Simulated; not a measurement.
# Diffusion barrier of Fe in AlGaAs2, part 3 of 4

How high is the barrier in AlGaAs2 when Fe trades places with a neighbouring Ga vacancy? Supercell of 16 sites; relaxed ends, then a climbing-image band.

DFT PBE, scalar-relativistic, plane waves, PAW. The steps go on from the part before.

**5. The output, continued: Fe after trading places with the vacancy, charge +0, atoms relaxed**

The log, continued:

```text
preconditioner: auto → Resta (q_TF=auto, 2.398 Å⁻¹)  ε∞=4.0  [insulator: Δε(μ)=0.091 eV  Ē_g=10.267 eV  σ=0.020 eV  W_gap=1.00  n_scr=88 (ndim 8)  ℏωp=17.7 eV  f_vac=0.066  D(μ)=0.08/eV (n_scr^D=0)  ε∞_Penn≈4.0]
spin=Collinear: Resta preconditioning applied to the charge; magnetization (m = ρ↑ − ρ↓) channel mixes plain (no charge-response kernel on spin).
SCF iter   2: F=—  HF=-53047.804118 eV  |F-HF|=—  |Δ(HF+E_count)|=   1.27e-4  Δρ=2.80e-4 (↑2.14e-4 ↓2.80e-4)  dr2=5.31e-4  dr2_m=3.96e-5  M=3.500 μB ∫|m|=4.315 μB  β_m=0.62  ethr=1.28e-6  ⟨swp⟩=2.0  Hψ=1280  notcnv=0  defer=82
SCF iter   3: F=—  HF=-53047.804358 eV  |F-HF|=—  |Δ(HF+E_count)|=   2.40e-4  Δρ=2.16e-4 (↑2.16e-4 ↓1.04e-4)  dr2=1.04e-4  dr2_m=5.93e-5  M=3.501 μB ∫|m|=4.317 μB  β_m=0.60  ethr=3.05e-7  ⟨swp⟩=2.0  Hψ=1187  notcnv=0  defer=82
SCF iter   4: F=—  HF=-53047.804342 eV  |F-HF|=—  |Δ(HF+E_count)|=   1.58e-5  Δρ=8.38e-5 (↑3.96e-5 ↓8.38e-5)  dr2=2.62e-5  dr2_m=1.09e-5  M=3.501 μB ∫|m|=4.318 μB  β_m=0.80  ethr=5.98e-8  ⟨swp⟩=2.0  Hψ=1177  notcnv=0  defer=82
SCF iter   5: F=—  HF=-53047.804378 eV  |F-HF|=—  |Δ(HF+E_count)|=   3.62e-5  Δρ=4.81e-5 (↑4.81e-5 ↓1.95e-5)  dr2=3.25e-6  dr2_m=3.24e-6  M=3.501 μB ∫|m|=4.320 μB  β_m=0.90  ethr=1.51e-8  ⟨swp⟩=2.3  Hψ=1167  notcnv=0  defer=82
SCF iter   6: F=—  HF=-53047.804378 eV  |F-HF|=—  |Δ(HF+E_count)|=   4.23e-7  Δρ=1.51e-5 (↑1.51e-5 ↓5.77e-6)  dr2=1.70e-6  dr2_m=1.29e-7  M=3.501 μB ∫|m|=4.321 μB  β_m=0.79  ethr=1.87e-9  ⟨swp⟩=2.0  Hψ=1165  notcnv=0  defer=82
SCF iter   7: F=—  HF=-53047.804377 eV  |F-HF|=—  |Δ(HF+E_count)|=   7.91e-7  Δρ=4.80e-6 (↑4.80e-6 ↓1.84e-6)  dr2=1.09e-7  dr2_m=1.56e-8  M=3.501 μB ∫|m|=4.321 μB  β_m=0.80  ethr=9.79e-10  ⟨swp⟩=2.0  Hψ=1142  notcnv=0  defer=82
SCF iter   8: F=—  HF=-53047.804377 eV  |F-HF|=—  |Δ(HF+E_count)|=   1.75e-8  Δρ=9.92e-7 (↑5.62e-7 ↓9.92e-7)  dr2=4.74e-9  dr2_m=1.08e-9  M=3.501 μB ∫|m|=4.321 μB  β_m=0.77  ethr=6.26e-11  ⟨swp⟩=2.0  Hψ=1165  notcnv=0  defer=82
SCF iter   9: F=-53047.804377 eV  HF=-53047.804377 eV  |F-HF|=3.73e-8  |Δ(HF+E_count)|=   6.00e-9  Δρ=2.23e-6 (↑6.08e-7 ↓2.23e-6)  dr2=4.07e-8  dr2_m=2.49e-9  M=3.501 μB ∫|m|=4.321 μB  ethr=2.72e-12  ⟨swp⟩=10.5  Hψ=4113  notcnv=0
SCF 8 converged in 9 iterations: F = -53047.804377 eV  dr2 = 4.07e-8
relax step   8: F+E_penalty+E_count = -53047.80437675 eV  Δ(F+E_penalty+E_count) = -3.720e-3 eV  max|allowed force component| = 1.374e-2 eV/Å  Δτ_max = 0.0230 Å  (9 SCF iters, accepted)
SCF converged after 9 iterations
Magnetization: 3.5006 μB (88.7503 up, 85.2497 down)
Absolute magnetization: 4.3280 μB (∫|ρ↑−ρ↓|, with the PAW one-centre terms)
Spin contamination: 0.4172 ħ² per cell (⟨S²⟩ above its minimum at these occupations)
Per-site moments (μB) at R_I (Å): [(0.016769640998295095, 1.0206259334422236), (-0.0020938303885120794, 1.0240803202285291), (0.020923072773478553, 1.0066103998505735), (0.020923072773478178, 1.0066103998505735), (2.806176153247951, 0.9551113974570349), (0.021564790235387283, 1.0239919910926338), (0.02156479023538738, 1.0239919910926336), (0.03270512811696679, 1.0057931413297632), (0.03966646368059625, 1.0239919910926336), (0.029926624155624207, 0.9551113974570349), (0.02992662415562405, 0.9551113974570357), (-0.13319176432333404, 1.0066103998505735), (0.029137950504396534, 1.00210500067415), (0.0033324680897517433, 1.0168935147294553), (0.0033324680897519362, 1.016893514729455)]
Free energy (F): -53047.804377 eV
Harris-Foulkes:  -53047.804377 eV  (|F-HF|=3.73e-8)
Internal energy: -53047.804349 eV  (E = F + TS)
E sigma→0 (E₀):  -53047.804363 eV
Entropy (-TS):   -0.000027 eV (-0.002 meV/atom)
Fermi energy:    6.263630 eV
--- Per-component energies (eV) ---
  E_band       = -2816.253087
  E_kinetic    = 1483.346966
  E_local      = -26039.367796  (includes V_loc(G=0)·N_el)
  E_nonlocal   = -4250.487593
  E_hartree    = 13140.319415
  E_xc         = -1039.862361
  E_vxc        = -1005.547121  (∫ρ·V_xc dr)
  E_paw        = -21898.065924  (= ΣΔE_a)
  E_vpaw       = 715.146377  (= ΣTr[D̂ρ^β])
  E_aug_tail   = 0.000699  (compensation charges beyond the density's cutoff)
  E_ewald      = -14443.687755
  E_smearing   = -0.000027  (= −TS)
  E_closure    = 0.000000  (closes the sum)
  Σ components = -53047.804377   (vs F -53047.804377, Δ=0.00e0)
--- Forces (eV/Å), atoms counted from 1 ---
  atom   1  Al    -0.00000000    -0.00136931    -0.00398028
  atom   2  Al    -0.00000000     0.00431783     0.01126229
  atom   3  Al    -0.00309053     0.00341373     0.00485149
  atom   4  Al     0.00309053     0.00341373     0.00485149
  atom   5  Fe    -0.00000000    -0.01374264     0.00326730
  atom   6  Ga     0.00699267     0.00359284    -0.00089508
  atom   7  Ga    -0.00699267     0.00359284    -0.00089508
  atom   8  As     0.00000000     0.00313872    -0.00126136
  atom   9  As     0.00000000     0.00078227    -0.01088997
  atom  10  As    -0.00299009     0.00411798    -0.00850224
  atom  11  As     0.00299009     0.00411798    -0.00850224
  atom  12  As     0.00000000    -0.00934500     0.00929079
  atom  13  As     0.00000000     0.00634428    -0.00533578
  atom  14  As    -0.00137037    -0.00617250     0.00335940
  atom  15  As     0.00137037    -0.00617250     0.00335940
  max |Σ_I F_I| component: 3.03e-5 eV/Å
--- Band table (eV; the first three rows and the last of 6) ---
  k-point 0 ↑: bands = ["-82.9109", "-49.2098", "-48.8474", "-48.8206", "-29.3396", "-29.3289", "-29.3051", "-29.3007", "-29.2904", "-29.2801", "-29.1912", "-29.1905", "-29.1901", "-29.1894", "-28.7656", "-28.7649", "-28.7421", "-28.7383", "-28.7331", "-28.7008", "-28.6789", "-28.6747", "-28.6262", "-28.6231", "-28.6173", "-28.6108", "-28.6100", "-28.6086", "-28.6069", "-28.5945", "-28.5943", "-28.5840", "-28.5840", "-28.5753", "-28.5750", "-28.5534", "-28.5526", "-28.5505", "-28.5500", "-28.5187", "-28.5110", "-28.4814", "-28.4715", "-28.4711", "-8.4415", "-8.4321", "-8.4249", "-8.4215", "-8.3995", "-8.3782", "-8.3598", "-8.3485", "-8.3479", "-8.3335", "-5.6520", "-4.8098", "-4.4472", "-4.3342", "-4.2107", "-3.8805", "-3.8459", "-3.7388", "0.1196", "0.5823", "0.6692", "0.7118", "0.8806", "1.5364", "2.6014", "2.6757", "2.7191", "2.8166", "2.9646", "3.4311", "3.6464", "3.7565", "4.0656", "4.1569", "4.2330", "4.2489", "4.4738", "4.5674", "5.1182", "5.2015", "5.3941", "5.4983", "5.6782", "5.8849", "6.3067", "6.6349", "7.6321", "7.9172", "8.1541", "8.2101", "8.2682", "8.4383", "8.5562", "8.9487", "9.3916", "9.7322", "10.3676", "10.4741", "10.5566", "10.6684", "10.7819", "11.1236", "11.3911"]
  k-point 1 ↑: bands = ["-82.9109", "-49.2098", "-48.8474", "-48.8206", "-29.3396", "-29.3289", "-29.3051", "-29.3007", "-29.2904", "-29.2801", "-29.1912", "-29.1905", "-29.1901", "-29.1894", "-28.7656", "-28.7649", "-28.7421", "-28.7383", "-28.7331", "-28.7008", "-28.6789", "-28.6747", "-28.6262", "-28.6231", "-28.6173", "-28.6108", "-28.6100", "-28.6087", "-28.6068", "-28.5944", "-28.5944", "-28.5840", "-28.5840", "-28.5752", "-28.5751", "-28.5530", "-28.5530", "-28.5503", "-28.5502", "-28.5187", "-28.5110", "-28.4814", "-28.4715", "-28.4711", "-8.4319", "-8.4302", "-8.4249", "-8.4214", "-8.4074", "-8.3802", "-8.3563", "-8.3534", "-8.3452", "-8.3367", "-5.3760", "-4.9414", "-4.6598", "-4.3819", "-4.2550", "-3.9704", "-3.8061", "-3.7887", "0.4103", "0.6991", "1.0691", "1.1599", "1.6473", "1.9108", "2.4749", "2.6003", "2.7223", "2.8585", "2.9139", "3.0717", "3.1614", "3.2754", "3.4576", "3.8062", "4.0551", "4.1228", "4.2006", "4.4241", "4.6220", "4.8219", "4.9707", "5.0877", "5.3096", "5.7926", "6.0457", "6.6772", "7.2419", "8.6511", "8.8039", "8.9290", "9.0462", "9.5441", "9.7967", "10.0782", "10.1580", "10.2900", "10.6538", "10.8442", "11.1107", "11.2311", "11.3943", "11.5464", "11.6832"]
  k-point 2 ↑: bands = ["-82.9109", "-49.2098", "-48.8474", "-48.8206", "-29.3396", "-29.3289", "-29.3051", "-29.3007", "-29.2904", "-29.2801", "-29.1912", "-29.1905", "-29.1901", "-29.1894", "-28.7656", "-28.7649", "-28.7421", "-28.7383", "-28.7331", "-28.7008", "-28.6789", "-28.6747", "-28.6262", "-28.6231", "-28.6173", "-28.6108", "-28.6100", "-28.6086", "-28.6068", "-28.5945", "-28.5943", "-28.5840", "-28.5840", "-28.5753", "-28.5750", "-28.5534", "-28.5526", "-28.5505", "-28.5500", "-28.5187", "-28.5110", "-28.4814", "-28.4715", "-28.4711", "-8.4419", "-8.4320", "-8.4244", "-8.4216", "-8.3994", "-8.3781", "-8.3598", "-8.3485", "-8.3479", "-8.3335", "-5.3752", "-4.9804", "-4.6305", "-4.3726", "-4.2299", "-3.9943", "-3.8599", "-3.7141", "0.2254", "0.7234", "1.0469", "1.1407", "1.6545", "1.8839", "2.5615", "2.6481", "2.7660", "2.9073", "2.9357", "3.0139", "3.0739", "3.2836", "3.7693", "3.7704", "4.0352", "4.3429", "4.4185", "4.4886", "4.6546", "4.6821", "4.8096", "5.2716", "5.3266", "5.4929", "5.5919", "6.6596", "7.4165", "8.3366", "8.8043", "8.9339", "8.9732", "9.4685", "9.9100", "10.0447", "10.3134", "10.4563", "10.5524", "10.8668", "10.9643", "11.2590", "11.3248", "11.5027", "11.6772"]
  k-point 2 ↓: bands = ["-79.6441", "-45.7886", "-45.7761", "-45.7310", "-29.3266", "-29.3142", "-29.2926", "-29.2883", "-29.2824", "-29.2731", "-29.1861", "-29.1853", "-29.1851", "-29.1841", "-28.7574", "-28.7569", "-28.7568", "-28.7359", "-28.7293", "-28.7251", "-28.7208", "-28.7191", "-28.6183", "-28.6156", "-28.6115", "-28.6112", "-28.6098", "-28.6036", "-28.6027", "-28.5939", "-28.5937", "-28.5833", "-28.5832", "-28.5746", "-28.5743", "-28.5525", "-28.5517", "-28.5494", "-28.5490", "-28.5086", "-28.5009", "-28.4759", "-28.4648", "-28.4629", "-8.4318", "-8.4206", "-8.4187", "-8.4136", "-8.3910", "-8.3690", "-8.3527", "-8.3416", "-8.3415", "-8.3277", "-5.3297", "-4.9450", "-4.5771", "-4.3401", "-4.2281", "-4.0472", "-3.7818", "-3.6805", "0.3022", "0.7968", "1.1515", "1.1897", "1.8562", "2.0957", "2.9446", "3.0008", "3.0318", "3.4107", "3.5147", "3.5761", "3.7262", "3.9514", "4.2034", "4.4851", "4.5897", "4.6047", "4.7163", "4.8796", "4.8843", "5.4569", "5.7727", "6.2206", "6.3635", "6.6322", "6.7187", "7.0377", "7.8380", "8.4013", "8.8733", "8.9789", "9.0207", "9.5346", "9.9358", "10.2161", "10.4397", "10.5965", "10.7606", "10.9360", "11.0415", "11.3252", "11.3784", "11.5735", "11.7621"]
--- Relaxed structure (8 steps of the walk, 7 accepted, 0 SCFs on fresh bases) ---
  F+E_penalty+E_count = -53047.80437675 eV   max|allowed force component| = 1.374e-2 eV/Å
  atoms:
    - { symbol: Al, position: [0.9948004023935614, 1.0020790618828286, 1.0020790618828286] }
    - { symbol: Al, position: [1.005831796193549, 0.5072649940215928, 0.5072649940215928] }
    - { symbol: Al, position: [0.48280581747748136, 0.5052952327365554, 0.999267758754029] }
    - { symbol: Al, position: [0.48280581747748147, 0.9992677587540291, 0.5052952327365554] }
    - { symbol: Fe, position: [0.4778563980267654, 0.019428660236315676, 1.0194286602363158] }
    - { symbol: Ga, position: [0.012949628960191, -0.030403175871129007, 0.5098473084365134] }
    - { symbol: Ga, position: [0.012949628960191029, 0.5098473084365134, -0.030403175871129035] }
    - { symbol: As, position: [0.11049604700245738, 0.13137456020484348, 0.13137456020484348] }
    - { symbol: As, position: [0.19164874757967226, 0.5996093361108765, 0.5996093361108765] }
    - { symbol: As, position: [0.628454591002788, 0.6807180970418263, 0.05117936545244289] }
    - { symbol: As, position: [0.6284545910027879, 0.05117936545244284, 0.6807180970418262] }
    - { symbol: As, position: [0.631109162086697, 0.6326598374698509, 0.6326598374698509] }
    - { symbol: As, position: [0.6180638550274498, 0.13244979307355673, 0.13244979307355673] }
    - { symbol: As, position: [0.11080567555446355, 0.130341025065914, 0.6287259796839832] }
    - { symbol: As, position: [0.1108056755544635, 0.6287259796839831, 0.13034102506591394] }
--- Löwdin populations: 15 sites ---
  site symbol       q [e]    m [muB]
     0     Al      2.6227     0.0327
     1     Al      2.6423    -0.0059
     2     Al      2.6360     0.0513
     3     Al      2.6360     0.0513
     4     Fe     15.2311     2.9702
     5     Ga     12.9594     0.0447
     6     Ga     12.9594     0.0447
     7     As     15.2388     0.1050
     8     As     15.1633     0.0840
     9     As     15.1274     0.1420
    10     As     15.1274     0.1420
    11     As     15.2194    -0.3324
    12     As     15.4134     0.0983
    13     As     15.2542     0.0052
    14     As     15.2542     0.0052
  spilling = 0.002960 (of n_electrons = 174.000000)
```

It took 2 min on 4 threads of Intel Xeon at 2.70GHz, shared host; peak memory 1.3 GiB.

Step by step:

```
step  energy from step 1 (eV/cell)  largest force component (eV/Å)
   1                        0.0000                          0.7761
   2                       -0.2322                          0.4598
   3                       -0.3389                          0.3689
   4                       -0.3870                          0.4240
   5                       -0.4497                          0.1950
   6                       -0.4627                          0.0906
  7x                       -0.4623                          0.1917
   8                       -0.4664                          0.0137
```

Step 1 is the start. 1 step was tried and not accepted (7; marked x where the table lists them).

The largest move, 0.54 Å, is shared by several atoms, As11 among them.

The cell's moment is 3.50 μB; within the atoms' spheres the largest parts sit on Fe5 (2.81).

The maps below use the cell's axes, with the origin moved to put the defect at the centre.

Density in a lattice plane of the grid's cell (edges 8.11 and 8.11 Å, at 0.490 of the third edge), which holds Al and Fe.

Ten even steps from ' ' (0.02 e/Å³) to '@' (25.04 e/Å³):
```
..++::                                          
                                                
                                                
                                                
                                                
                                                
                                                
                      ....                      
                    ..++##--                    
                      --@@%%..                  
                        ::--..                  
                                                
                                                
                                                
                              ....              
                              --++::            
                              ..----            
                                                
..                                              
%%##..                                        ..
```
Columns run along the first of these edges and rows up along the second, over one cell in 24 and 20 even steps from the bottom left corner. Atoms in the plane (fractional): Al at (0.02, 0.49), Al at (0.51, 0.99), Fe at (0.50, 0.51).

ELF in the same plane.

Ten even steps from '0' (0.01) to '9' (0.87):
```
000223334540000243323322
222222101123444542100122
443333100013799974100013
567765310013689987410002
567777631112578887642012
677777763112467777775323
688767774111147777788644
489877775134423777789952
038987775247862367789950
212787654226985225667850
000254332212565212233441
444443111111222111100123
799974100013455543200013
689997410014677776520003
578887641014666557752002
577777775324776324775222
467767788645798633688532
236877799952599876788532
013577789940049987788421
001346678840212777666421
```
Columns run along the first of these edges and rows up along the second, over one cell in 24 and 20 even steps from the bottom left corner. Atoms in the plane (fractional): Al at (0.02, 0.49), Al at (0.51, 0.99), Fe at (0.50, 0.51).

Both are smooth fields of the valence electrons: close to the nuclei they are not physical.

Spin density (up less down) in a lattice plane of the grid's cell (edges 8.11 and 8.11 Å, at 0.490 of the third edge), which holds Al and Fe.

Ten even steps from ' ' (-0.03 e/Å³) to '@' (4.94 e/Å³):
```
                                                
                                                
                                                
                                                
                                                
                                                
                                                
                      ....                      
                    ..++##--                    
                      --@@%%..                  
                        ::--..                  
                                                
                                                
                                                
                                                
                                                
                                                
                                                
                                                
                                                
```
Columns run along the first of these edges and rows up along the second, over one cell in 24 and 20 even steps from the bottom left corner. Atoms in the plane (fractional): Al at (0.02, 0.49), Al at (0.51, 0.99), Fe at (0.50, 0.51).

Maxima of ELF outside the ion cores: 0.93 on the Al–As line, 1.1 Å from Al; 0.83 beside As, off the lines to its neighbours, 1.3 Å from As; 0.77 on the As–Ga line, 1.2 Å from As.

(Part 3 of 4 ends here.)
